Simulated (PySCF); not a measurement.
**From one method to the next for Bi2**

What do other methods print for Bi2?

The runs use PySCF 2.14.0; each script names its method and basis.

4 further runs of the same task are left out: 1 for a known fault of the program, 3 that didn't finish.

## (1) The system as given

Bi2: 2 atoms, charge 0, spin multiplicity 1.

Bond lengths: Bi1–Bi2 3.066 Å.

## (2) The base run

input.py reads:

```python
from pyscf import gto, dft

mol = gto.M(
    atom='Bi 0 0 0; Bi 0 0 3.066',
    basis='sbkjc',
    ecp={'Bi': 'sbkjc'},
    charge=0,
    spin=0,
    symmetry=True,
    verbose=4,
)
mf = dft.RKS(mol, xc='wb97x')
mf.kernel()
g = mf.nuc_grad_method()
g.grid_response = True
g.kernel()
mf.dip_moment()
print('orbital energies (hartree):', mf.mo_energy[..., max(0, mol.nelec[1]-3):mol.nelec[0]+3].round(4))
```

Run with:

```sh
> python input.py
```

Output:

```text
PySCF version 2.14.0

[INPUT] verbose = 4
[INPUT] num. atoms = 2
[INPUT] num. electrons = 10
[INPUT] charge = 0
[INPUT] spin (= nelec alpha-beta = 2S) = 0
[INPUT] symmetry True subgroup None
[INPUT] Mole.unit = angstrom
[INPUT] Symbol           X                Y                Z      unit          X                Y                Z       unit  Magmom
[INPUT]  1 Bi     0.000000000000   0.000000000000   0.000000000000 AA    0.000000000000   0.000000000000   0.000000000000 Bohr   0.0
[INPUT]  2 Bi     0.000000000000   0.000000000000   3.066000000000 AA    0.000000000000   0.000000000000   5.793900297916 Bohr   0.0

nuclear repulsion = 4.31488267221135
point group symmetry = Dooh
symmetry origin: [0.         0.         2.89695015]
symmetry axis x: [1. 0. 0.]
symmetry axis y: [0. 1. 0.]
symmetry axis z: [0. 0. 1.]
num. orbitals of irrep A1g = 4
num. orbitals of irrep E1gx = 2
num. orbitals of irrep E1gy = 2
num. orbitals of irrep A1u = 4
num. orbitals of irrep E1uy = 2
num. orbitals of irrep E1ux = 2
number of shells = 8
number of NR pGTOs = 40
number of NR cGTOs = 16
basis = sbkjc
ecp = {'Bi': 'sbkjc'}

******** <class 'pyscf.dft.rks_symm.SymAdaptedRKS'> ********
method = SymAdaptedRKS
initial guess = minao
damping factor = 0
level_shift factor = 0
DIIS = <class 'pyscf.scf.diis.CDIIS'>
diis_start_cycle = 1
diis_space = 8
diis_damp = 0
SCF conv_tol = 1e-09
SCF conv_tol_grad = None
SCF max_cycles = 50
direct_scf = True
direct_scf_tol = 1e-13
XC library pyscf.dft.libxc version 7.0.0
    S. Lehtola, C. Steigemann, M. J.T. Oliveira, and M. A.L. Marques.,  SoftwareX 7, 1–5 (2018)
XC functionals = wb97x
    J.-D. Chai and M. Head-Gordon.,  J. Chem. Phys. 128, 084106 (2008)
radial grids:
    Treutler-Ahlrichs [JCP 102, 346 (1995); DOI:10.1063/1.469408] (M4) radial grids

becke partition: Becke, JCP 88, 2547 (1988); DOI:10.1063/1.454033
pruning grids: <function nwchem_prune>
grids dens level: 3
symmetrized grids: True
atomic radii adjust function: <function treutler_atomic_radii_adjust>
small_rho_cutoff = 0
Freeze 0 electrons in irreps []
    10 free electrons in irreps A1g E1gx E1gy A1u E1uy E1ux
Set gradient conv threshold to 3.16228e-05
Initial guess from minao.
tot grids = 46888
init E= -10.4586122905809
HOMO (E1ux) = -0.166770407534351  LUMO (E1gy) = -0.0976324659396102  gap/eV = 1.88134
cycle= 1 E= -10.8676456958697  delta_E= -0.409  |g|= 0.0207  |ddm|= 1.98
HOMO (E1ux) = -0.276950110626929  LUMO (E1gy) = -0.0763112258733759  gap/eV = 5.45966
cycle= 2 E= -10.8680562891455  delta_E= -0.000411  |g|= 0.00529  |ddm|= 0.0927
HOMO (E1ux) = -0.27627384347345  LUMO (E1gy) = -0.0756095570280469  gap/eV = 5.46035
cycle= 3 E= -10.8680961027356  delta_E= -3.98e-05  |g|= 0.000822  |ddm|= 0.0319
HOMO (E1ux) = -0.276384019977331  LUMO (E1gy) = -0.0757534825824883  gap/eV = 5.45944
cycle= 4 E= -10.8680970977069  delta_E= -9.95e-07  |g|= 4.98e-05  |ddm|= 0.00596
HOMO (E1ux) = -0.276376570161643  LUMO (E1gy) = -0.075752391146756  gap/eV = 5.45926
cycle= 5 E= -10.8680971002899  delta_E= -2.58e-09  |g|= 3.4e-06  |ddm|= 0.000251
HOMO (E1ux) = -0.276379582858118  LUMO (E1gy) = -0.0757552021699411  gap/eV = 5.45927
cycle= 6 E= -10.8680971003003  delta_E= -1.04e-11  |g|= 2.25e-07  |ddm|= 1.36e-05
HOMO (E1ux) = -0.276379521246695  LUMO (E1gy) = -0.075755158634554  gap/eV = 5.45927
Extra cycle  E= -10.8680971003003  delta_E= -1.95e-14  |g|= 4.35e-08  |ddm|= 6.64e-07
converged SCF energy = -10.8680971003003

******** <class 'pyscf.grad.rks.Gradients'> for <class 'pyscf.dft.rks_symm.SymAdaptedRKS'> ********
unit = Eh/Bohr
grid_response = True

WARN: Unable to to identify input symmetry using original axes.
Different symmetry axes will be used.

--------------- SymAdaptedRKS gradients ---------------
         x                y                z
0 Bi     0.0000000000     0.0000000000    -0.0810406856
1 Bi     0.0000000000     0.0000000000     0.0810406856
----------------------------------------------
Dipole moment(X, Y, Z, Debye):  0.00000,  0.00000, -0.00000
orbital energies (hartree): [-0.3167 -0.2764 -0.2764 -0.0758 -0.0758 -0.0029]
```

Wall time 2.4 s (1 thread, shared host).

It gives: E(SCF) = -10.868097 Eh, 6 cycles, μ = 0.00 D, gradient on the second atom 0.0810 Eh/bohr.

The bond length is a typed value, not an optimised one.

## (3) Scan

Variant 1 changes functional: wb97x → scan.

Changes to input.py since step 2:

```diff
@@ -11,3 +11,3 @@
 )
-mf = dft.RKS(mol, xc='wb97x')
+mf = dft.RKS(mol, xc='scan')
 mf.kernel()
```

Run with:

```sh
> python input.py
```

Output:

```text
[... 47 set-up lines left out, the same as in an earlier log ...]
XC functionals = scan
    J. Sun, A. Ruzsinszky, and J. P. Perdew.,  Phys. Rev. Lett. 115, 036402 (2015)
    J. Sun, A. Ruzsinszky, and J. P. Perdew.,  Phys. Rev. Lett. 115, 036402 (2015)
[... 14 set-up lines left out, the same as in an earlier log ...]
init E= -10.7489473971203
HOMO (E1ux) = -0.159859181109483  LUMO (E1gy) = -0.110458139080255  gap/eV = 1.34427
cycle= 1 E= -10.9347945747061  delta_E= -0.186  |g|= 0.0256  |ddm|= 1.98
HOMO (E1ux) = -0.202513890304175  LUMO (E1gy) = -0.152497042981654  gap/eV = 1.36103
cycle= 2 E= -10.9352800438839  delta_E= -0.000485  |g|= 0.0052  |ddm|= 0.128
HOMO (E1ux) = -0.197610215779896  LUMO (E1gy) = -0.147721464879414  gap/eV = 1.35754
cycle= 3 E= -10.9353020783935  delta_E= -2.2e-05  |g|= 0.000546  |ddm|= 0.0224
HOMO (E1ux) = -0.197734713554222  LUMO (E1gy) = -0.147786138847026  gap/eV = 1.35917
cycle= 4 E= -10.9353023141043  delta_E= -2.36e-07  |g|= 2.61e-05  |ddm|= 0.0018
HOMO (E1ux) = -0.197742088771406  LUMO (E1gy) = -0.147796189156841  gap/eV = 1.35910
cycle= 5 E= -10.9353023146523  delta_E= -5.48e-10  |g|= 7.17e-07  |ddm|= 0.000104
HOMO (E1ux) = -0.19774271247069  LUMO (E1gy) = -0.147796881003114  gap/eV = 1.35910
Extra cycle  E= -10.9353023146529  delta_E= -5.38e-13  |g|= 1.2e-07  |ddm|= 4.16e-06
converged SCF energy = -10.9353023146529

******** <class 'pyscf.grad.rks.Gradients'> for <class 'pyscf.dft.rks_symm.SymAdaptedRKS'> ********
unit = Eh/Bohr
grid_response = True

WARN: Unable to to identify input symmetry using original axes.
Different symmetry axes will be used.

--------------- SymAdaptedRKS gradients ---------------
         x                y                z
0 Bi     0.0000000000     0.0000000000    -0.0601037991
1 Bi     0.0000000000     0.0000000000     0.0601037991
----------------------------------------------
Dipole moment(X, Y, Z, Debye):  0.00000,  0.00000, -0.00000
orbital energies (hartree): [-0.2291 -0.1977 -0.1977 -0.1478 -0.1478 -0.0724]
```

Run time: 2.6 s. Hardware: 1 thread, shared host.

Result: E(SCF) = -10.935302 Eh, 5 cycles, μ = 0.00 D, gradient on the second atom 0.0601 Eh/bohr.

## (4) Tpssh

Variant 2 changes functional: wb97x → tpssh.

Changes to input.py since step 2:

```diff
@@ -11,3 +11,3 @@
 )
-mf = dft.RKS(mol, xc='wb97x')
+mf = dft.RKS(mol, xc='tpssh')
 mf.kernel()
```

Run with:

```sh
> python input.py
```

Output:

```text
[... 47 set-up lines left out, the same as in an earlier log ...]
XC functionals = tpssh
    V. N. Staroverov, G. E. Scuseria, J. Tao, and J. P. Perdew.,  J. Chem. Phys. 119, 12129 (2003)
[... 14 set-up lines left out, the same as in an earlier log ...]
init E= -10.7359198676486
HOMO (E1ux) = -0.158812834246859  LUMO (E1gy) = -0.108653837879383  gap/eV = 1.36490
cycle= 1 E= -10.9400183506186  delta_E= -0.204  |g|= 0.0445  |ddm|= 1.98
HOMO (E1ux) = -0.21280051576055  LUMO (E1gy) = -0.148384522230583  gap/eV = 1.75285
cycle= 2 E= -10.9419002455038  delta_E= -0.00188  |g|= 0.0105  |ddm|= 0.263
HOMO (E1ux) = -0.203083652738796  LUMO (E1gy) = -0.138859810885381  gap/eV = 1.74762
cycle= 3 E= -10.9420019527723  delta_E= -0.000102  |g|= 0.000743  |ddm|= 0.0491
HOMO (E1ux) = -0.203189293481911  LUMO (E1gy) = -0.138873533047926  gap/eV = 1.75012
cycle= 4 E= -10.9420023836834  delta_E= -4.31e-07  |g|= 3.83e-05  |ddm|= 0.00246
HOMO (E1ux) = -0.203171917325442  LUMO (E1gy) = -0.13885838540196  gap/eV = 1.75006
cycle= 5 E= -10.9420023847815  delta_E= -1.1e-09  |g|= 4.24e-07  |ddm|= 0.000132
HOMO (E1ux) = -0.203172224116889  LUMO (E1gy) = -0.138858721299885  gap/eV = 1.75006
cycle= 6 E= -10.9420023847817  delta_E= -1.9e-13  |g|= 1.68e-08  |ddm|= 2.47e-06
HOMO (E1ux) = -0.203172210811427  LUMO (E1gy) = -0.138858707454898  gap/eV = 1.75006
Extra cycle  E= -10.9420023847817  delta_E= -1.42e-14  |g|= 4.58e-09  |ddm|= 8.39e-08
converged SCF energy = -10.9420023847817

******** <class 'pyscf.grad.rks.Gradients'> for <class 'pyscf.dft.rks_symm.SymAdaptedRKS'> ********
unit = Eh/Bohr
grid_response = True

WARN: Unable to to identify input symmetry using original axes.
Different symmetry axes will be used.

--------------- SymAdaptedRKS gradients ---------------
         x                y                z
0 Bi     0.0000000000     0.0000000000    -0.0606842687
1 Bi     0.0000000000     0.0000000000     0.0606842687
----------------------------------------------
Dipole moment(X, Y, Z, Debye):  0.00000,  0.00000, -0.00000
orbital energies (hartree): [-0.2346 -0.2032 -0.2032 -0.1389 -0.1389 -0.0675]
```

Wall time 3.1 s (1 thread, shared host).

This run: E(SCF) = -10.942002 Eh, 6 cycles, μ = 0.00 D, gradient on the second atom 0.0607 Eh/bohr.

## (5) ROKS

Variant 3 changes SCF type: RKS → ROKS.

Changes to input.py since step 2:

```diff
@@ -11,3 +11,3 @@
 )
-mf = dft.RKS(mol, xc='wb97x')
+mf = dft.ROKS(mol, xc='wb97x')
 mf.kernel()
```

Run with:

```sh
> python input.py
```

Output:

```text
[... 31 set-up lines left out, the same as in an earlier log ...]
******** <class 'pyscf.dft.rks_symm.SymAdaptedROKS'> ********
method = SymAdaptedROKS
[... 12 set-up lines left out, the same as in an earlier log ...]
num. doubly occ = 5  num. singly occ = 0
[... 17 set-up lines left out, the same as in an earlier log ...]
init E= -10.4586122905809
HOMO (E1ux) = -0.166770407530551  LUMO (E1gy) = -0.0976324659386214
cycle= 1 E= -10.8676456958688  delta_E= -0.409  |g|= 0.0207  |ddm|=  1.4
HOMO (E1ux) = -0.276950110615046  LUMO (E1gy) = -0.0763112258606792
cycle= 2 E= -10.8680562891454  delta_E= -0.000411  |g|= 0.00529  |ddm|= 0.0655
HOMO (E1ux) = -0.276273843474359  LUMO (E1gy) = -0.0756095570286901
cycle= 3 E= -10.8680961027356  delta_E= -3.98e-05  |g|= 0.000822  |ddm|= 0.0226
HOMO (E1ux) = -0.276384019977419  LUMO (E1gy) = -0.0757534825826337
cycle= 4 E= -10.8680970977069  delta_E= -9.95e-07  |g|= 4.98e-05  |ddm|= 0.00421
HOMO (E1ux) = -0.276376570161656  LUMO (E1gy) = -0.0757523911467679
cycle= 5 E= -10.8680971002899  delta_E= -2.58e-09  |g|= 3.4e-06  |ddm|= 0.000178
HOMO (E1ux) = -0.276379582858119  LUMO (E1gy) = -0.0757552021699417
cycle= 6 E= -10.8680971003003  delta_E= -1.04e-11  |g|= 2.25e-07  |ddm|= 9.63e-06
HOMO (E1ux) = -0.276379521246694  LUMO (E1gy) = -0.0757551586345528
Extra cycle  E= -10.8680971003003  delta_E= -2.13e-14  |g|= 4.35e-08  |ddm|= 4.7e-07
converged SCF energy = -10.8680971003003

******** <class 'pyscf.grad.roks.Gradients'> for <class 'pyscf.dft.rks_symm.SymAdaptedROKS'> ********
unit = Eh/Bohr
grid_response = True

WARN: Unable to to identify input symmetry using original axes.
Different symmetry axes will be used.

--------------- SymAdaptedROKS gradients ---------------
         x                y                z
0 Bi     0.0000000000     0.0000000000    -0.0810406874
1 Bi     0.0000000000     0.0000000000     0.0810406874
----------------------------------------------
Dipole moment(X, Y, Z, Debye):  0.00000,  0.00000, -0.00000
orbital energies (hartree): [-0.3167 -0.2764 -0.2764 -0.0758 -0.0758 -0.0029]
```

Run time: 3.2 s. Hardware: 1 thread, shared host.

Result: E(SCF) = -10.868097 Eh (no change), 6 cycles, μ = 0.00 D, gradient on the second atom 0.0810 Eh/bohr.

## (6) Comparison

```tsv
run	E(SCF) (hartree)	from base (eV)	cycles	gap (eV)
base	-10.868097	0	6	5.46
scan	-10.935302	not comparable	5	1.36
tpssh	-10.942002	not comparable	6	1.75
ROKS	-10.868097	0.0000	6	n/a
```

Wall time on 1 thread, shared host, start-up included: base 2.4 s; scan 2.6 s; tpssh 3.1 s; ROKS 3.2 s.

In words: The SCF energy stays the same, to the digits that matter, with ROKS. The gap between the frontier levels is 1.4 eV with scan (0 % exact exchange) and 1.7 eV with tpssh (10 %). Total energies of different functionals can't be compared with each other; differences within one functional can.
